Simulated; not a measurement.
**NbSb2: from the listed structure to its properties**

The task, for NbSb2: find the equilibrium cell and compute bands, density of states and charges.

Program: an electronic-structure code. Level of theory: DFT r2SCAN, scalar-relativistic, plane waves, PAW. These are calculated values, not measurements.

2 further runs of the same task are left out: 2 that didn't finish.

## 1. The starting structure

Symmetry: C2/m, No. 12, monoclinic system. Conventional cell: a = 10.218 Å, b = 3.630 Å, c = 8.315 Å, α = 90.00°, β = 120.03°, γ = 90.00°. Nb (site symmetry m) has 8 Sb at 2.83 to 2.96 Å and 1 Nb at 3.14 Å as nearest neighbours. Around Sb (site symmetry m) lie 5 Nb at 2.91 to 2.96 Å and 3 Sb at 3.30 Å. Around Sb (site symmetry m) lie 3 Sb at 2.77 to 3.04 Å and 3 Nb at 2.83 to 2.89 Å.

Coordinates:

```
CELL_PARAMETERS angstrom
5.10900 -1.81500 0.00000
5.10900 1.81500 0.00000
-4.16127 0.00000 7.19882
ATOMIC_POSITIONS crystal
Nb 0.15220 0.15220 0.19040
Nb 0.84780 0.84780 0.80960
Sb 0.40520 0.40520 0.11280
Sb 0.59480 0.59480 0.88720
Sb 0.85260 0.85260 0.46540
Sb 0.14740 0.14740 0.53460
```

The structure comes from the Crystallography Open Database.

## 2. A first look at the start

File input.yaml:

```yaml
crystal:
  lattice:
    - [5.109, -1.815, 0.0]
    - [5.109, 1.815, 0.0]
    - [-4.16127, 0.0, 7.19882]
  atoms:
    - { symbol: Nb, position: [0.1522, 0.1522, 0.1904] }
    - { symbol: Nb, position: [0.8478, 0.8478, 0.8096] }
    - { symbol: Sb, position: [0.4052, 0.4052, 0.1128] }
    - { symbol: Sb, position: [0.5948, 0.5948, 0.8872] }
    - { symbol: Sb, position: [0.8526, 0.8526, 0.4654] }
    - { symbol: Sb, position: [0.1474, 0.1474, 0.5346] }
basis:
  ecutwfc: 500
kpoints:
  mp_grid: { grid: [6, 6, 4] }
hamiltonian:
  xc: r2scan
scf:
  occupations: { method: gaussian, width: 0.1 }
output:
  forces: true
  stress: true
  eigenvalues: true
```

Command:

```
> dft run input.yaml --threads 1 --pin off --max-ram 2560MiB --backend cpu --events-out ev --progress --plain --runs-dir out
```

What it wrote (excerpt; [...] marks lines left out):

```text
Warning: RAYON_NUM_THREADS=1 ignored (pool sized by the plan → 1); use --threads N
[...]
Pseudopotentials: kind: paw
Pseudopotential: Nb, paw, valence charge 13, recommended cutoff 500 eV (meta_gga), Nb.paw
Pseudopotential: Sb, paw, valence charge 15, recommended cutoff 500 eV (meta_gga), Sb.paw
Functional definition: r2SCAN
[...]
Crystal: 6 atoms, lattice volume = 133.507 Å³
Basis set: ecut = 500 eV, 3403 PW (Γ), exchange–correlation on 160×160×256 points (64 copies of the dense FFT grid, shifted against one another)
Bands: 52, of which v1, the nominal top of the filled ones, is band 43 counted from 1 (42 counted from 0)
Symmetry: 4 space group operations
Space group: C2/m (ITA 12), of the structure as read, at distance tolerance 5.1e-5 Å
k-points: 47 of 144
[...]
SCF iter   1: F=—  HF=-35125.573520 eV  |F-HF|=—  |Δ(HF+E_count)|=         —  Δρ=1.02e-2  dr2=2.18e-1  dr2_τ=3.16e-2  ethr=1.77e-3  ⟨swp⟩=7.2  Hψ=9454  notcnv=0
[...]
SCF iter   8: F=-35125.636799 eV  HF=-35125.636799 eV  |F-HF|=7.06e-9  |Δ(HF+E_count)|=   8.53e-8  Δρ=2.48e-6  dr2=2.00e-8  dr2_τ=3.16e-10  ethr=1.16e-10  ⟨swp⟩=10.3  Hψ=9352  notcnv=0
[...]
SCF converged after 8 iterations
Free energy (F): -35125.636799 eV
[...]
E sigma→0 (E₀):  -35125.634345 eV
Entropy (-TS):   -0.004907 eV (-0.818 meV/atom)
Fermi energy:    14.296845 eV
[...]
--- Forces (eV/Å), atoms counted from 1 ---
  atom   1  Nb    -0.01988551     0.00000000     0.03456703
  atom   2  Nb     0.01988551    -0.00000000    -0.03456703
  atom   3  Sb     0.05532803     0.00000000    -0.08010709
  atom   4  Sb    -0.05532803    -0.00000000     0.08010709
  atom   5  Sb    -0.14513484     0.00000000    -0.04627132
  atom   6  Sb     0.14513484    -0.00000000     0.04627132
[...]
--- Stress (GPa, compression-positive) ---
        2.971180      -0.000000      -0.121828
       -0.000000       2.988893      -0.000000
       -0.121828      -0.000000       2.908214
  P = ⅓ Tr σ = 2.9561 GPa (29.561 kbar)
--- Band table (eV; the first three rows and the last of 47) ---
[...]
```

Hardware: 1 thread of Arm Neoverse V1, shared host; peak memory 1 GiB.

From the probe: pressure 3.0 GPa, largest force 0.15 eV/Å, gap on this mesh none (metal). By this gap the next run takes a mesh of 10×10×6.

## 3. Relaxing cell and atoms

Edit input.yaml of step 2 so:

```diff
@@ -15,3 +15,3 @@
 kpoints:
-  mp_grid: { grid: [6, 6, 4] }
+  mp_grid: { grid: [10, 10, 6] }
 hamiltonian:
@@ -24 +24,10 @@
   eigenvalues: true
+  write_density: true
+  write_potential: true
+  elf: true
+  volumetric_format: npy
+relax:
+  adjacent_minimum: "off"
+  f_tol: 0.005
+  max_steps: 80
+  cell: { stress_tol: 0.05 }
```

Command:

```
> dft run input.yaml --threads 1 --pin off --max-ram 2560MiB --backend cpu --events-out ev --progress --plain --runs-dir out
```

What it wrote:

```text
Warning: RAYON_NUM_THREADS=1 ignored (pool sized by the plan → 1); use --threads N
Engine: dft, aarch64-unknown-linux-gnu
[... 4 set-up lines as earlier in the session ...]
  parameter k0 = 0.174
  parameter k1 = 0.065
  parameter a1 = 4.9479
  exchange = r2scan_x(k0 = k0, k1 = k1, a1 = a1)
  correlation = r2scan_c
Crystal: 6 atoms, lattice volume = 133.507 Å³
Basis set: ecut = 500 eV, 3403 PW (Γ), exchange–correlation on 160×160×256 points (64 copies of the dense FFT grid, shifted against one another)
Bands: 52, of which v1, the nominal top of the filled ones, is band 43 counted from 1 (42 counted from 0)
[... 2 set-up lines as earlier in the session ...]
k-points: 172 of 600
Non-local potential: Nb, projectors of the file, l = 0: 3, l = 1: 2, l = 2: 2, l = 3: 1
Non-local potential: Sb, projectors of the file, l = 0: 2, l = 1: 2, l = 2: 2, l = 3: 2
PAW form: soft (Blöchl's): semilocal exchange-correlation on the pseudo side does not see the compensation charge
PAW frozen core: Nb, regenerated for the run's functional (the file was generated under x = pbe(κ = 0.804, μ = 0.2195149727645171), c = pbe(β = 0.06672455060314922))
PAW frozen core: Sb, regenerated for the run's functional (the file was generated under x = pbe(κ = 0.804, μ = 0.2195149727645171), c = pbe(β = 0.06672455060314922))
PAW one-centre angular grid: Nb, 590 points (default); XC on 160 Gauss nodes
PAW one-centre angular grid: Sb, 590 points (default); XC on 160 Gauss nodes
Initial density: superposition of atomic densities (neutral atoms: chi_scale 0, normalization atom), corrected by the library's trained network
Initial wavefunctions: pseudopotential atomic-orbital guess
Functional: x = r2scan, c = r2scan; τ floored in thin density (d = 2e-4 eV/Å³)
SCF iter   1: F=—  HF=-35125.572472 eV  |F-HF|=—  |Δ(HF+E_count)|=         —  Δρ=1.02e-2  dr2=2.17e-1  dr2_τ=3.15e-2  ethr=1.77e-3  ⟨swp⟩=7.3  Hψ=34684  notcnv=0
preconditioner: auto → Kerker (q_TF=auto, 2.535 Å⁻¹)  [metal: Δε(μ)=0.015 eV  Ē_g=7.318 eV  σ=0.100 eV  W_gap=0.08  n_scr=34 (ndim 8)  ℏωp=17.6 eV  f_vac=0.000  D(μ)=0.86/eV (n_scr^D=2)]
SCF iter   2: F=—  HF=-35125.626113 eV  |F-HF|=—  |Δ(HF+E_count)|=   5.36e-2  Δρ=4.64e-3  dr2=1.85e-2  dr2_τ=5.11e-3  ethr=2.52e-4  ⟨swp⟩=2.0  Hψ=13397  notcnv=0  defer=446
SCF iter   3: F=—  HF=-35125.633640 eV  |F-HF|=—  |Δ(HF+E_count)|=   7.53e-3  Δρ=2.03e-3  dr2=3.18e-3  dr2_τ=1.21e-4  ethr=2.15e-5  ⟨swp⟩=2.0  Hψ=10224  notcnv=0  defer=446
SCF iter   4: F=—  HF=-35125.635859 eV  |F-HF|=—  |Δ(HF+E_count)|=   2.22e-3  Δρ=3.16e-4  dr2=1.63e-4  dr2_τ=2.83e-6  ethr=3.70e-6  ⟨swp⟩=2.0  Hψ=15554  notcnv=0  defer=446
SCF iter   5: F=—  HF=-35125.635942 eV  |F-HF|=—  |Δ(HF+E_count)|=   8.27e-5  Δρ=9.50e-5  dr2=1.87e-5  dr2_τ=2.87e-7  ethr=1.89e-7  ⟨swp⟩=2.0  Hψ=11083  notcnv=0  defer=446
SCF iter   6: F=—  HF=-35125.635887 eV  |F-HF|=—  |Δ(HF+E_count)|=   5.55e-5  Δρ=3.60e-5  dr2=2.16e-6  dr2_τ=4.21e-8  ethr=2.17e-8  ⟨swp⟩=2.0  Hψ=11138  notcnv=0  defer=446
SCF iter   7: F=—  HF=-35125.635888 eV  |F-HF|=—  |Δ(HF+E_count)|=   1.35e-6  Δρ=9.26e-6  dr2=1.89e-7  dr2_τ=4.37e-9  ethr=2.51e-9  ⟨swp⟩=2.0  Hψ=11083  notcnv=0  defer=446
SCF iter   8: F=-35125.635888 eV  HF=-35125.635888 eV  |F-HF|=5.85e-9  |Δ(HF+E_count)|=   8.87e-8  Δρ=2.47e-6  dr2=1.85e-8  dr2_τ=3.09e-10  ethr=1.16e-10  ⟨swp⟩=14.4  Hψ=58710  notcnv=0
SCF 1 converged in 8 iterations: F = -35125.635888 eV  dr2 = 1.85e-8
relax step   1: F+E_penalty+E_count = -35125.63588799 eV  Δ(F+E_penalty+E_count) = +0.000e0 eV  max|allowed force component| = 1.348e-1 eV/Å  Δτ_max = 0.0000 Å  P = +2.957 GPa  Ω = 133.507 Å³  (8 SCF iters, dr2 threshold 1.00e-7 eV, accepted)
[... 15 lines left out ...]
relax step   2: F+E_penalty+E_count = -35125.50226852 eV  Δ(F+E_penalty+E_count) = +1.336e-1 eV  max|allowed force component| = 2.608e-1 eV/Å  Δτ_max = 0.0991 Å  P = -4.605 GPa  Ω = 145.792 Å³  energy of the carried Pulay correction = -2.548e-3 eV  (8 SCF iters, dr2 threshold 6.00e-7 eV, rejected (line search))
[... 17 lines left out ...]
relax step   3: F+E_penalty+E_count = -35125.67438672 eV  Δ(F+E_penalty+E_count) = -3.850e-2 eV  max|allowed force component| = 1.870e-2 eV/Å  Δτ_max = 0.0287 Å  P = -0.356 GPa  Ω = 137.941 Å³  energy of the carried Pulay correction = -9.462e-4 eV  (11 SCF iters, accepted)
[... 10 lines left out ...]
relax step   4: F+E_penalty+E_count = -35125.67512351 eV  Δ(F+E_penalty+E_count) = -7.368e-4 eV  max|allowed force component| = 3.406e-3 eV/Å  Δτ_max = 0.0029 Å  P = -0.017 GPa  Ω = 137.478 Å³  energy of the carried Pulay correction = -8.487e-4 eV  (5 SCF iters, dr2 threshold 4.68e-7 eV, accepted)
[... 11 lines left out ...]
relax step   5: F+E_penalty+E_count = -35125.67602792 eV  Δ(F+E_penalty+E_count) = -9.044e-4 eV  max|allowed force component| = 3.420e-3 eV/Å  Δτ_max = 0.0000 Å  P = -0.012 GPa  Ω = 137.478 Å³  stress off target by 3.88e-2 GPa  SCF on the basis re-selected at this cell (its energy is not comparable with the rows above)  (7 SCF iters)
basis re-selected at this cell: Δ(F+E_penalty+E_count) = -9.044e-4 eV, ΔP = +0.005 GPa vs the last step (what re-selecting the basis moved, of the pressure what is left beyond the Pulay correction that the steps carried, after the strain that the cell walked since its last selection, with what the two solves' SCF thresholds leave and, on support functions, any second-order correction that the steps lacked; it is no measure of the basis error at this ecutwfc). This SCF's stress stands 3.88e-2 GPa from its target on what of the cell is left free (relax.cell.stress_tol is 5.00e-2 GPa) and its largest allowed force component is 3.42e-3 eV/Å (relax.f_tol is 5.00e-3 eV/Å): within both
SCF converged after 7 iterations
Free energy (F): -35125.676028 eV
Harris-Foulkes:  -35125.676028 eV  (|F-HF|=0.00e0)
Internal energy: -35125.672078 eV  (E = F + TS)
E sigma→0 (E₀):  -35125.674053 eV
Entropy (-TS):   -0.003950 eV (-0.658 meV/atom)
Fermi energy:    13.784346 eV
--- Per-component energies (eV) ---
  E_band       = -750.947350
  E_kinetic    = 1614.676582
  E_local      = -7240.172744  (includes V_loc(G=0)·N_el)
  E_nonlocal   = 1696.967361
  E_hartree    = 3130.256758
  E_xc         = -849.718378
  E_vxc        = -884.946764  (∫ρ·V_xc dr)
  E_paw        = -24594.821143  (= ΣΔE_a)
  E_vpaw       = -2254.730671  (= ΣTr[D̂ρ^β])
  E_aug_tail   = 0.000006  (compensation charges beyond the density's cutoff)
  E_vtau       = 56.745350  (kinetic-family band-sum trace: ∫τ·v_τ [+ j·A + Jᵃ·Aᵃ] dr)
  E_ewald      = -8884.499807
  E_core_change = 1.639286  (= ΣΔE_core)
  E_smearing   = -0.003950  (= −TS)
  E_closure    = 0.000000  (closes the sum)
  Σ components = -35125.676028   (vs F -35125.676028, Δ=0.00e0)
--- Forces (eV/Å), atoms counted from 1 ---
  atom   1  Nb    -0.00282015     0.00000000    -0.00198218
  atom   2  Nb     0.00282015    -0.00000000     0.00198218
  atom   3  Sb    -0.00084648     0.00000000     0.00103801
  atom   4  Sb     0.00084648    -0.00000000    -0.00103801
  atom   5  Sb     0.00342002     0.00000000    -0.00014646
  atom   6  Sb    -0.00342002    -0.00000000     0.00014646
  max |Σ_I F_I| component: 2.71e-20 eV/Å
--- Stress (GPa, compression-positive) ---
       -0.016347      -0.000000       0.022390
       -0.000000      -0.002184      -0.000000
        0.022390      -0.000000      -0.016399
  P = ⅓ Tr σ = -0.0116 GPa (-0.116 kbar)
--- Band table (eV; the first three rows and the last of 172) ---
  k-point 0: bands = ["-43.1222", "-43.1038", "-18.5760", "-18.5315", "-18.5030", "-18.4939", "-18.4762", "-18.3664", "-16.0848", "-16.0159", "-15.9739", "-15.9559", "-15.9200", "-15.8857", "-15.8804", "-15.8703", "-15.8672", "-15.8196", "-15.7223", "-15.7145", "-15.7038", "-15.6918", "-15.6774", "-15.6691", "-15.6672", "-15.6650", "-15.6577", "-15.6167", "0.8950", "2.8654", "4.6802", "6.1696", "8.1117", "8.9967", "9.5147", "11.1065", "12.0200", "12.0550", "12.1014", "12.2767", "12.8089", "12.8422", "13.3685", "14.3155", "15.2177", "16.0889", "16.1814", "16.7880", "16.9233", "16.9310", "17.9347", "18.1542"]
[... 3 lines left out ...]
--- Relaxed structure (4 steps of the walk, 3 accepted, 1 SCFs on fresh bases) ---
  F+E_penalty+E_count = -35125.67602792 eV   max|allowed force component| = 3.420e-3 eV/Å   (the final SCF, on the basis selected at the relaxed cell)
  cell:  # Å, volume = 137.4776 Å³
    - [5.142065155036745, -1.838831068552407, -0.00884756725990772]
    - [5.142065155036745, 1.838831068552407, -0.008847567259907709]
    - [-4.200668136982134, 2.705388141658416e-17, 7.27702726469076]
  atoms:
    - { symbol: Nb, position: [0.15187857820462594, 0.15187857820462594, 0.19073130529525487] }
    - { symbol: Nb, position: [0.848121421795374, 0.848121421795374, 0.8092686947047452] }
    - { symbol: Sb, position: [0.404548460023544, 0.404548460023544, 0.10922501315272859] }
    - { symbol: Sb, position: [0.5954515399764561, 0.5954515399764561, 0.8907749868472714] }
    - { symbol: Sb, position: [0.8511015071999722, 0.8511015071999722, 0.4644517544738503] }
    - { symbol: Sb, position: [0.14889849280002784, 0.14889849280002784, 0.5355482455261497] }
```

It took 14 min on 1 thread of Arm Neoverse V1, shared host; peak memory 1.5 GiB.

Relaxation path:

| step | E - E(step 1) (eV/cell) | largest force component (eV/Å) | pressure (GPa) | volume (Å³) |
| --- | --- | --- | --- | --- |
| 1 | 0.0000 | 0.1348 | 2.96 | 133.51 |
| 2 | 0.1336 | 0.2608 | -4.60 | 145.79 |
| 3 | -0.0385 | 0.0187 | -0.36 | 137.94 |
| 4 | -0.0392 | 0.0034 | -0.02 | 137.48 |
| 5 | -0.0401 | 0.0034 | -0.01 | 137.48 |

Step 1 is the start. Step 5 repeats the geometry before it on a plane-wave basis chosen anew for that cell, so its energy need not be comparable with the rows above. Step 2 was tried and not accepted.

Lengths and angles in the start's conventional setting:

|  | before | after | change |
| --- | --- | --- | --- |
| a (Å) | 10.218 | 10.284 | +0.6 % |
| b (Å) | 3.630 | 3.678 | +1.3 % |
| c (Å) | 8.315 | 8.402 | +1.1 % |
| β (°) | 120.03 | 120.09 | +0.1 % |
| volume (Å³/atom) | 22.25 | 22.91 | +3.0 % |
| shortest distance (Å) | 2.769 | 2.811 | +1.5 % |
| space group (0.01 Å) | C2/m | C2/m | same |

Forces and stress were held to the start's 4 operations: a distortion of lower symmetry was not tested.

Axes a, b and c in the maps are those of this run's conventional cell (a, b, c = 10.284, 3.678, 8.402 Å).

Density in a lattice plane of the grid's cell (edges 10.28 and 8.40 Å, at 0.000 of the third edge), which holds Nb and Sb.

Values in e/Å³, 10 rows by 12 columns:
```
 0.22  0.14  0.07  0.11  0.21  0.17  0.50 17.70  2.15  0.25  1.35  2.11
 0.13  0.07  0.05  0.11  0.14  0.19  0.76  1.93  0.34  0.66  4.64  2.03
 0.10  0.07  0.23  0.34  0.15  0.11  0.17  0.14  0.13  0.73  1.28  0.24
 0.23  0.48  6.41  0.71  0.10  0.06  0.04  0.06  0.15  0.20  0.41  0.59
 0.41  3.80  8.35  0.29  0.11  0.07  0.04  0.07  0.11  0.29  8.35  3.80
 0.23  0.59  0.41  0.20  0.15  0.06  0.04  0.06  0.10  0.71  6.41  0.48
 0.10  0.24  1.28  0.73  0.13  0.14  0.17  0.11  0.15  0.34  0.23  0.07
 0.13  2.03  4.64  0.66  0.34  1.93  0.76  0.19  0.14  0.11  0.05  0.07
 0.22  2.11  1.35  0.25  2.15 17.70  0.50  0.17  0.21  0.11  0.07  0.14
 0.22  0.21  0.13  0.20  0.90  0.56  0.18  0.56  0.90  0.20  0.13  0.21
```
Columns run along the first of these edges and rows up along the second, over one cell in 12 and 10 even steps from the bottom left corner. Atoms in the plane (fractional): Nb at (0.15, 0.19), Nb at (0.85, 0.81), Sb at (0.40, 0.11), Sb at (0.60, 0.89), Sb at (0.85, 0.46), Sb at (0.15, 0.54).

ELF in the same plane.

Ten even steps from ' ' (0.00) to '@' (0.77):
```
--++++--....--**####++--==--    ::++**::..====--
::==--..    --****++==++==      --%%====@@@@@@--
..::..    ..::======****==....==%%**--@@--++%%..
....    ::++****++==**##++++**%%**..**@@@@@@--..
--....==++****##==::--==++++==--::..--++==--++++
++==++==::::==++::          ..--==--::--**%%##**
##**--    ..==--..          ..--==--==**==----==
@@++..    --==::::::..      ..::::::==--    ..++
##==----==**==--==--..          ..--==..    --**
++**##%%**--::--==--..          ::++==::::==++==
--++++--==++--..::--==++++==--::==##****++==....
....--@@@@@@**..**%%**++++##**==++****++::    ..
....%%++--@@--**%%==....==****======::..    ..::
::--@@@@@@====%%--      ==++==++****--    ..--==
----====..::**++::    --==--++####**--....--++++
==--::::::::====----====::====----====::::::::--
```
Columns run along the first of these edges and rows up along the second, over one cell in 24 and 16 even steps from the bottom left corner. Atoms in the plane (fractional): Nb at (0.15, 0.19), Nb at (0.85, 0.81), Sb at (0.40, 0.11), Sb at (0.60, 0.89), Sb at (0.85, 0.46), Sb at (0.15, 0.54).

Both are smooth fields of the valence electrons: close to the nuclei they are not physical.

The highest ELF values outside the cores: 0.73 on the Sb–Nb line, 1.4 Å from Sb; 0.69 on the Sb–Sb line, 1.4 Å from Sb; 0.64 beside Sb, off the lines to its neighbours, 1.5 Å from Sb.

[end of part 1 of 2]
